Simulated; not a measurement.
**Be₂H₂ (singlet): one geometry, many settings at distance Be1–Be2 = 4.633 Å**

What do other methods and options give for Be₂H₂ (singlet) at this geometry, and how long do they take?

Computed with an electronic-structure code, Gaussian basis. Level: the settings change from run to run.

27 further runs of the same task are left out: 15 for a known fault of the program, 10 that didn't finish, 2 set aside as unsound or not needed.

### Step 1. The geometry

The geometry derives from a PBE0/def2-TZVP stationary point (not a proven minimum). One bond is set to the value named and the two fragments are kept rigid.

4 atoms, charge 0, spin multiplicity 1.

Atoms are counted from 1 here; the program's logs count them from 0.

Bond lengths: Be1–H3 1.348 Å, Be2–H4 1.348 Å.

Coordinates:

```xyz
4
Be2H2
Be    0.0000    0.0000    2.3165
Be    0.0000    0.0000   -2.3165
H     0.0000    0.0000    3.6640
H     0.0000    0.0000   -3.6640
```

### Step 2. NEVPT2(4,5)/cc-pVDZ

Input file in.yaml:

```yaml
crystal:
  periodic: [false, false, false]
  atoms:
    - {symbol: Be, position_ang: [0.000000, 0.000000, 2.316500]}
    - {symbol: Be, position_ang: [0.000000, 0.000000, -2.316500]}
    - {symbol: H, position_ang: [0.000000, 0.000000, 3.664018]}
    - {symbol: H, position_ang: [0.000000, 0.000000, -3.664018]}
basis:
  gaussian: {orbitals: cc-pVDZ}
correlation: {method: sc_nevpt2, electrons: outside_noble_gas, active_space: {window: {electrons: 4, orbitals: 5}}}
output: {forces: true}
```

Launch:

```console
$ dft run in.yaml --threads 1 --pin off --events-out ev --progress --plain --max-ram 2393MiB
```

Log:

```text
Functional definition: HF
  name "HF"
  cite "Fock, Z. Phys. 61, 126 (1930) doi:10.1007/BF01340294"
  parent pbe
  exchange = exact_x
  correlation = 0
348 factors; integrals over basis functions are off by at most 9.0e-4 eV
mean field evaluation 1: about -821.1915 eV, gradient 1.0e1 eV
mean field evaluation 2: about -821.2363 eV, gradient 1.0e1 eV
mean field evaluation 4: about -822.6019 eV, gradient 4.3e-1 eV
mean field evaluation 8: about -822.6006 eV, gradient 6.7e-5 eV
mean field -822.60061557 eV, -30.2300150436 hartree, gradient 2.6e-7 eV, S^2 0.000000; 0 other end points of the search recorded, 0 dependent functions left out; unrestricted orbitals would lower it
reference -822.60061557 eV, -30.2300150436 hartree; 5, 5 occupied and 33, 33 virtual orbitals, 348 factors
state -825.09430860 eV, -30.3216565719 hartree
state -825.09430860 eV, -30.3216565719 hartree; corrected -826.14733735 eV, -30.3603546649 hartree
the calculation of the forces begins
WARN: the results are in doubt because the forces break the atoms' symmetry
Total energy: -826.14733735 eV, -30.3603546649 hartree
Atom 0 at     0.000000     0.000000     2.316500 Å, force    -0.000000    -0.000000    -0.284559 eV/Å
Atom 1 at     0.000000     0.000000    -2.316500 Å, force     0.000000     0.000000     0.412248 eV/Å
Atom 2 at     0.000000     0.000000     3.664018 Å, force     0.000000     0.000000     0.051847 eV/Å
Atom 3 at     0.000000     0.000000    -3.664018 Å, force    -0.000000    -0.000000    -0.179535 eV/Å
Dipole moment:    -0.000000    -0.000000    -0.017074 e Å
In doubt: the forces break the atoms' symmetry
```

Run time: 1.3 s. Hardware: 1 thread of Arm Neoverse V1, shared host.

From the report: 52 determinants; active occupations 1.97, 1.37, 0.63, 0.02, 0.01. Mind the lines of doubt at the end of the log.

### Step 3. CCSDT on RHF/cc-pVDZ

in.yaml, as its differences from that of step 2:

```diff
@@ -9,3 +9,4 @@
   gaussian: {orbitals: cc-pVDZ}
-correlation: {method: sc_nevpt2, electrons: outside_noble_gas, active_space: {window: {electrons: 4, orbitals: 5}}}
-output: {forces: true}
+magnetization: {spin_polarized: false}
+correlation: {method: ccsdt, electrons: valence}
+accuracy: high
```

Launched as before.

Log (excerpt; [...] marks lines left out):

```text
Functional definition: HF
  name "HF"
  cite "Fock, Z. Phys. 61, 126 (1930) doi:10.1007/BF01340294"
  parent pbe
[...]
720 factors; integrals over basis functions are off by at most 2.9e-9 eV
[...]
mean field -822.60064574 eV, -30.2300161522 hartree, gradient 2.8e-8 eV, S^2 0.000000; 1 other end points of the search recorded, 0 dependent functions left out; unrestricted orbitals would lower it
determinant -822.60064574 eV, -30.2300161522 hartree, with singles and doubles -826.55484365 eV, -30.3753302450 hartree
determinant -820.05785856 eV, -30.1365704469 hartree, with singles and doubles -825.22551895 eV, -30.3264784635 hartree
[...]
unrestricted determinant -824.49558815 eV, -30.2996540014 hartree, S^2 0.9687
reference -822.60064574 eV, -30.2300161522 hartree; 5, 5 occupied and 33, 33 virtual orbitals, 720 factors
second order -2.58128070 eV of doubles, -0.00000000 eV of singles
cycle   1  -2.96902058 eV  change   -7.4e-1 eV  update   1.3e-1
[...]
cycle  28  -4.14260251 eV  change   6.5e-10 eV  update  4.9e-10
WARN: these amplitudes may be one of several solutions (largest doubles amplitude 0.65, level shift 2.22 eV)
Total energy: -826.74324825 eV, -30.3822539864 hartree
```

Wall time 4.8 s (1 thread of Arm Neoverse V1, shared host).

From the report: correlation -4.1426 eV; T1 0.038; largest double amplitude 0.65. The report flags that the cluster equations may have other roots.

### Step 4. CISD/def2-SVP

in.yaml, as its differences from that of step 3:

```diff
@@ -8,5 +8,4 @@
 basis:
-  gaussian: {orbitals: cc-pVDZ}
-magnetization: {spin_polarized: false}
-correlation: {method: ccsdt, electrons: valence}
-accuracy: high
+  gaussian: {orbitals: def2-SVP}
+correlation: {active_space: {ras: {orbitals: [3, 0, 23], electrons: 6, max_holes: 2, max_particles: 2}, fixed_orbitals: true}}
+output: {forces: true}
```

Launched as before.

Log (excerpt; [...] marks lines left out):

```text
Functional definition: HF
  name "HF"
  cite "Fock, Z. Phys. 61, 126 (1930) doi:10.1007/BF01340294"
  parent pbe
[...]
358 factors; integrals over basis functions are off by at most 5.5e-4 eV
[...]
mean field -821.84576768 eV, -30.2022748952 hartree, gradient 5.2e-7 eV, S^2 0.000000; 0 other end points of the search recorded, 0 dependent functions left out
reference -821.84576768 eV, -30.2022748952 hartree; 5, 5 occupied and 23, 23 virtual orbitals, 358 factors
state -824.96924501 eV, -30.3170605698 hartree
[...]
Total energy: -824.96924501 eV, -30.3170605698 hartree
Atom 0 at     0.000000     0.000000     2.316500 Å, force    -0.000000    -0.000000    -0.497246 eV/Å
Atom 1 at     0.000000     0.000000    -2.316500 Å, force     0.000000    -0.000000     0.497246 eV/Å
Atom 2 at     0.000000     0.000000     3.664018 Å, force     0.000000     0.000000    -0.032922 eV/Å
Atom 3 at     0.000000     0.000000    -3.664018 Å, force    -0.000000     0.000000     0.032922 eV/Å
Dipole moment:     0.000000     0.000000     0.000000 e Å
```

It took 0.48 s on 1 thread of Arm Neoverse V1, shared host.

From the report: 1,168 determinants.

### Step 5. CCSD(T)/cc-pVDZ

in.yaml, as its differences from that of step 4:

```diff
@@ -8,4 +8,6 @@
 basis:
-  gaussian: {orbitals: def2-SVP}
-correlation: {active_space: {ras: {orbitals: [3, 0, 23], electrons: 6, max_holes: 2, max_particles: 2}, fixed_orbitals: true}}
-output: {forces: true}
+  gaussian: {orbitals: cc-pVDZ}
+magnetization: {spin_polarized: false}
+hamiltonian: {xc: {name: PBE}}
+correlation: {method: ccsd_t, electrons: outside_noble_gas}
+scf: {lower_state_search: off}
```

Launched as before.

Log (excerpt; [...] marks lines left out):

```text
Functional definition: PBE
  name "PBE"
  cite "Perdew, Burke & Ernzerhof, Phys. Rev. Lett. 77, 3865 (1996) doi:10.1103/PhysRevLett.77.3865"
  parent pbe
[...]
348 factors; integrals over basis functions are off by at most 9.0e-4 eV
[...]
mean field -827.57198392 eV, -30.4127094607 hartree, gradient 2.0e-7 eV, S^2 0.000000; 0 other end points of the search recorded, 0 dependent functions left out
2 core orbitals not correlated: weight in the atoms' cores, before any rotation towards them, 1.000 or more for the frozen orbitals, at most 0.000 for the correlated occupied ones
reference -822.21693022 eV, -30.2159148669 hartree; 3, 3 occupied and 33, 33 virtual orbitals, 348 factors
second order -2.89401162 eV of doubles, -0.23636445 eV of singles
cycle   1  -3.28740889 eV  change   -8.0e-1 eV  update   1.3e-1
[...]
cycle  15  -4.22662476 eV  change    1.4e-6 eV  update   3.4e-7
perturbative correction -0.20755991 eV, -0.0076276859 hartree
WARN: these amplitudes may be one of several solutions (largest doubles amplitude 0.58, level shift 3.32 eV)
Total energy: -826.65111488 eV, -30.3788681478 hartree
Checks for a lower state left out: stability, starts, cluster_reference, orbital_swaps, neighbouring_geometries, increment
```

It took 0.51 s on 1 thread of Arm Neoverse V1, shared host.

From the report: correlation -4.4342 eV; T1 0.031; largest double amplitude 0.58. The orbitals are Kohn-Sham ones, so correlation energy and T1 don't compare with those on Hartree-Fock orbitals. The report flags that the cluster equations may have other roots.

### Step 6. CASSCF(4,5)/cc-pVDZ

Input file in.yaml:

```yaml
crystal:
  periodic: [false, false, false]
  atoms:
    - {symbol: Be, position_ang: [0.000000, 0.000000, 2.316500]}
    - {symbol: Be, position_ang: [0.000000, 0.000000, -2.316500]}
    - {symbol: H, position_ang: [0.000000, 0.000000, 3.664018]}
    - {symbol: H, position_ang: [0.000000, 0.000000, -3.664018]}
basis:
  gaussian: {orbitals: cc-pVDZ, fitting: {mean_field: def2-universal-jkfit}}
correlation: {active_space: {window: {electrons: 4, orbitals: 5}, states: [{multiplicity: 1, weights: [0.5, 1, 1, 0.5]}]}}
```

Same command.

Log:

```text
Functional definition: HF
  name "HF"
  cite "Fock, Z. Phys. 61, 126 (1930) doi:10.1007/BF01340294"
  parent pbe
  exchange = exact_x
  correlation = 0
138 factors; integrals over basis functions are off by at most 4.3e-1 eV
mean field evaluation 1: about -821.2644 eV, gradient 1.0e1 eV
mean field evaluation 2: about -822.3914 eV, gradient 4.0e0 eV
mean field evaluation 4: about -822.6035 eV, gradient 6.3e-2 eV
mean field -822.60354896 eV, -30.2301228437 hartree, gradient 3.0e-6 eV, S^2 0.000000; 0 other end points of the search recorded, 0 dependent functions left out
reference -822.60354896 eV, -30.2301228437 hartree; 5, 5 occupied and 33, 33 virtual orbitals, 138 factors
state -824.43111915 eV, -30.2972848094 hartree
state -821.91785973 eV, -30.2049242292 hartree
state -821.91785973 eV, -30.2049242292 hartree
state -819.41138627 eV, -30.1128130286 hartree
Total energy: -821.91899073 eV, -30.2049657925 hartree
```

It took 0.63 s on 1 thread of Arm Neoverse V1, shared host.

From the report: 100 determinants; active occupations (of the averaged states) 1.97, 0.87, 0.46, 0.35, 0.35.

### Step 7. NEVPT2(6,6)/STO-3G

Input file in.yaml:

```yaml
crystal:
  periodic: [false, false, false]
  atoms:
    - {symbol: Be, position_ang: [0.000000, 0.000000, 2.316500]}
    - {symbol: Be, position_ang: [0.000000, 0.000000, -2.316500]}
    - {symbol: H, position_ang: [0.000000, 0.000000, 3.664018]}
    - {symbol: H, position_ang: [0.000000, 0.000000, -3.664018]}
basis:
  gaussian: {orbitals: STO-3G}
correlation: {method: sc_nevpt2, electrons: all, active_space: {window: {electrons: 6, orbitals: 6}, states: [{multiplicity: 1, weights: [0.5, 1, 1]}, {multiplicity: 3, weights: [1]}], root: 0}}
accuracy: high
scf: {lower_state_search: full}
```

Same command.

Log (excerpt; [...] marks lines left out):

```text
Functional definition: HF
  name "HF"
  cite "Fock, Z. Phys. 61, 126 (1930) doi:10.1007/BF01340294"
  parent pbe
[...]
171 factors; integrals over basis functions are off by at most 8.5e-9 eV
[...]
mean field -809.13824877 eV, -29.7352821889 hartree, gradient 1.3e-8 eV, S^2 0.000000; 0 other end points of the search recorded, 0 dependent functions left out; unrestricted orbitals would lower it
reference -809.13824877 eV, -29.7352821889 hartree; 5, 5 occupied and 7, 7 virtual orbitals, 171 factors
state -812.97003272 eV, -29.8760976516 hartree
state -809.71410193 eV, -29.7564444021 hartree
state -809.71410193 eV, -29.7564444021 hartree
state -812.97003272 eV, -29.8760976516 hartree; corrected -813.50213655 eV, -29.8956521065 hartree
state -809.71410193 eV, -29.7564444021 hartree; corrected -810.32190525 eV, -29.7787807621 hartree
state -809.71410193 eV, -29.7564444021 hartree; corrected -810.32190525 eV, -29.7787807621 hartree
state -812.90154072 eV, -29.8735806169 hartree
state -812.90154072 eV, -29.8735806169 hartree; corrected -813.43208027 eV, -29.8930775860 hartree
Total energy: -813.50213655 eV, -29.8956521065 hartree
```

It took 0.51 s on 1 thread of Arm Neoverse V1, shared host.

From the report: 104 determinants; active occupations (of the averaged states) 2.00, 1.97, 1.00, 0.44, 0.29, 0.29.

### Step 8. HF/x2c-TZVPPall

Input file in.yaml:

```yaml
crystal:
  periodic: [false, false, false]
  atoms:
    - {symbol: Be, position_ang: [0.000000, 0.000000, 2.316500]}
    - {symbol: Be, position_ang: [0.000000, 0.000000, -2.316500]}
    - {symbol: H, position_ang: [0.000000, 0.000000, 3.664018]}
    - {symbol: H, position_ang: [0.000000, 0.000000, -3.664018]}
basis:
  gaussian: {orbitals: x2c-TZVPPall}
magnetization: {spin_polarized: false}
hamiltonian: {xc: hf}
output: {forces: true, orbitals: {seedname: orbitals}}
```

The command is unchanged.

Log (excerpt; [...] marks lines left out):

```text
Functional definition: HF
  name "HF"
  cite "Fock, Z. Phys. 61, 126 (1930) doi:10.1007/BF01340294"
  parent pbe
[...]
438 factors; their error is unknown
[...]
mean field -822.85332333 eV, -30.2393018823 hartree, gradient 2.4e-5 eV, S^2 0.000000; 0 other end points of the search recorded, 0 dependent functions left out
[...]
reference -822.85332333 eV, -30.2393018823 hartree; 5, 5 occupied and 61, 61 virtual orbitals, 438 factors
Total energy: -822.85332333 eV, -30.2393018823 hartree
Relativity: scalar
Atom 0 at     0.000000     0.000000     2.316500 Å, force    -0.000000    -0.000000    -1.042572 eV/Å
Atom 1 at     0.000000     0.000000    -2.316500 Å, force    -0.000000    -0.000000     1.042572 eV/Å
Atom 2 at     0.000000     0.000000     3.664018 Å, force     0.000000     0.000000    -0.150620 eV/Å
Atom 3 at     0.000000     0.000000    -3.664018 Å, force     0.000000     0.000000     0.150620 eV/Å
Dipole moment:     0.000000     0.000000    -0.000000 e Å
```

Wall time 0.24 s (1 thread of Arm Neoverse V1, shared host).

### Step 9. MP2 on UHF/def2-SVP

in.yaml, as its differences from that of step 8:

```diff
@@ -8,5 +8,5 @@
 basis:
-  gaussian: {orbitals: x2c-TZVPPall}
-magnetization: {spin_polarized: false}
-hamiltonian: {xc: hf}
-output: {forces: true, orbitals: {seedname: orbitals}}
+  gaussian: {orbitals: def2-SVP}
+magnetization: {spin_polarized: true, initial_magnetization: 0}
+correlation: {method: mp2, electrons: outside_noble_gas}
+accuracy: high
```

Same command.

Log:

```text
Functional definition: HF
  name "HF"
  cite "Fock, Z. Phys. 61, 126 (1930) doi:10.1007/BF01340294"
  parent pbe
  exchange = exact_x
  correlation = 0
607 factors; integrals over basis functions are off by at most 4.8e-9 eV
mean field evaluation 1: about -820.5004 eV, gradient 7.1e0 eV
mean field evaluation 2: about -820.4966 eV, gradient 7.0e0 eV
mean field evaluation 4: about -821.8456 eV, gradient 3.0e-1 eV
mean field evaluation 8: about -821.8458 eV, gradient 1.0e-4 eV
mean field evaluation 16: about -823.6421 eV, gradient 6.9e-1 eV
mean field evaluation 32: about -821.8458 eV, gradient 4.1e-9 eV
mean field -823.65351505 eV, -30.2687083859 hartree, gradient 1.8e-8 eV, S^2 0.965052; 4 other end points of the search recorded, 0 dependent functions left out
2 core orbitals not correlated: weight in the atoms' cores, before any rotation towards them, 1.000 or more for the frozen orbitals, at most 0.000 for the correlated occupied ones
reference -823.65351505 eV, -30.2687083859 hartree; 3, 3 occupied and 23, 23 virtual orbitals, 607 factors
second order -1.27374940 eV of doubles, -0.00000000 eV of singles
Total energy: -824.92726446 eV, -30.3155178130 hartree
```

Run time: 0.21 s. Hardware: 1 thread of Arm Neoverse V1, shared host.

From the report: ⟨S²⟩ of the determinant 0.965 (pure singlet: 0.00). The determinant is far from a pure spin state, so its energy mixes those of several spin states (harmless only where they are near-degenerate, as at dissociation).

### Step 10. MP2 on UHF/def2-TZVP

in.yaml, as its differences from that of step 9:

```diff
@@ -8,5 +8,7 @@
 basis:
-  gaussian: {orbitals: def2-SVP}
+  gaussian: {orbitals: def2-TZVP, fitting: {mean_field: def2-universal-jkfit}}
 magnetization: {spin_polarized: true, initial_magnetization: 0}
-correlation: {method: mp2, electrons: outside_noble_gas}
+hamiltonian: {pseudopotentials: {relativity: none}}
+correlation: {method: mp2, electrons: all}
 accuracy: high
+scf: {lower_state_search: light}
```

The command is unchanged.

Log:

```text
Functional definition: HF
  name "HF"
  cite "Fock, Z. Phys. 61, 126 (1930) doi:10.1007/BF01340294"
  parent pbe
  exchange = exact_x
  correlation = 0
138 factors; integrals over basis functions are off by at most 3.3e0 eV
mean field evaluation 1: about -821.3011 eV, gradient 7.4e0 eV
mean field evaluation 2: about -822.4791 eV, gradient 3.0e0 eV
mean field evaluation 4: about -822.7128 eV, gradient 6.8e-2 eV
mean field evaluation 8: about -823.0747 eV, gradient 2.3e0 eV
mean field evaluation 16: about -822.6838 eV, gradient 1.4e0 eV
mean field -824.56910810 eV, -30.3023558096 hartree, gradient 1.1e-8 eV, S^2 0.968625; 3 other end points of the search recorded, 0 dependent functions left out
reference -824.56910810 eV, -30.3023558096 hartree; 5, 5 occupied and 45, 45 virtual orbitals, 138 factors
second order -2.96864148 eV of doubles, -0.00000000 eV of singles
Total energy: -827.53774958 eV, -30.4114513717 hartree
```

Wall time 0.18 s (1 thread of Arm Neoverse V1, shared host).

From the report: ⟨S²⟩ of the determinant 0.969 (pure singlet: 0.00). The determinant is far from a pure spin state, so its energy mixes those of several spin states (harmless only where they are near-degenerate, as at dissociation).

### Step 11. All runs side by side

Where basis and cores are those of an earlier FCI/cc-pVDZ run (-826.7102 eV), and the state is the same kind, the miss against it is given. † marks a result that the program doubts.

```csv
level,correlated,functions,energy (eV),from FCI (meV),time
"NEVPT2(4,5)/cc-pVDZ †",outside noble gas,38,-826.1473,562.9,1.3 s
CCSDT on RHF/cc-pVDZ †,valence,38,-826.7432,,4.8 s
CISD/def2-SVP,outside noble gas,28,-824.9692,,0.48 s
CCSD(T)/cc-pVDZ (on PBE orbitals) †,outside noble gas,38,-826.6511,59.1,0.51 s
"CASSCF(4,5)/cc-pVDZ (mean of several states)",,38,-821.9190,,0.63 s
"NEVPT2(6,6)/STO-3G (lowest root of an average)",all,12,-813.5021,,0.51 s
HF/x2c-TZVPPall,,66,-822.8533,,0.24 s
MP2 on UHF/def2-SVP,outside noble gas,28,-824.9273,,0.21 s
MP2 on UHF/def2-TZVP,all,50,-827.5377,,0.18 s
```

### Step 12. Summary of results

| quantity | value |
| --- | --- |
| runs | 9 |
| quickest | MP2 on UHF/def2-TZVP, 0.18 s |
| slowest | CCSDT on RHF/cc-pVDZ †, 4.8 s |

Total energies in different bases, with other cores or another treatment of relativity can't be set against each other. CCSDT on RHF/cc-pVDZ † took 27 times as long as MP2 on UHF/def2-TZVP; the jobs differ in more than the method. Among the correlated runs with a miss given, it spans +59 to +563 meV. Cores frozen from Kohn-Sham orbitals shift the total energy.
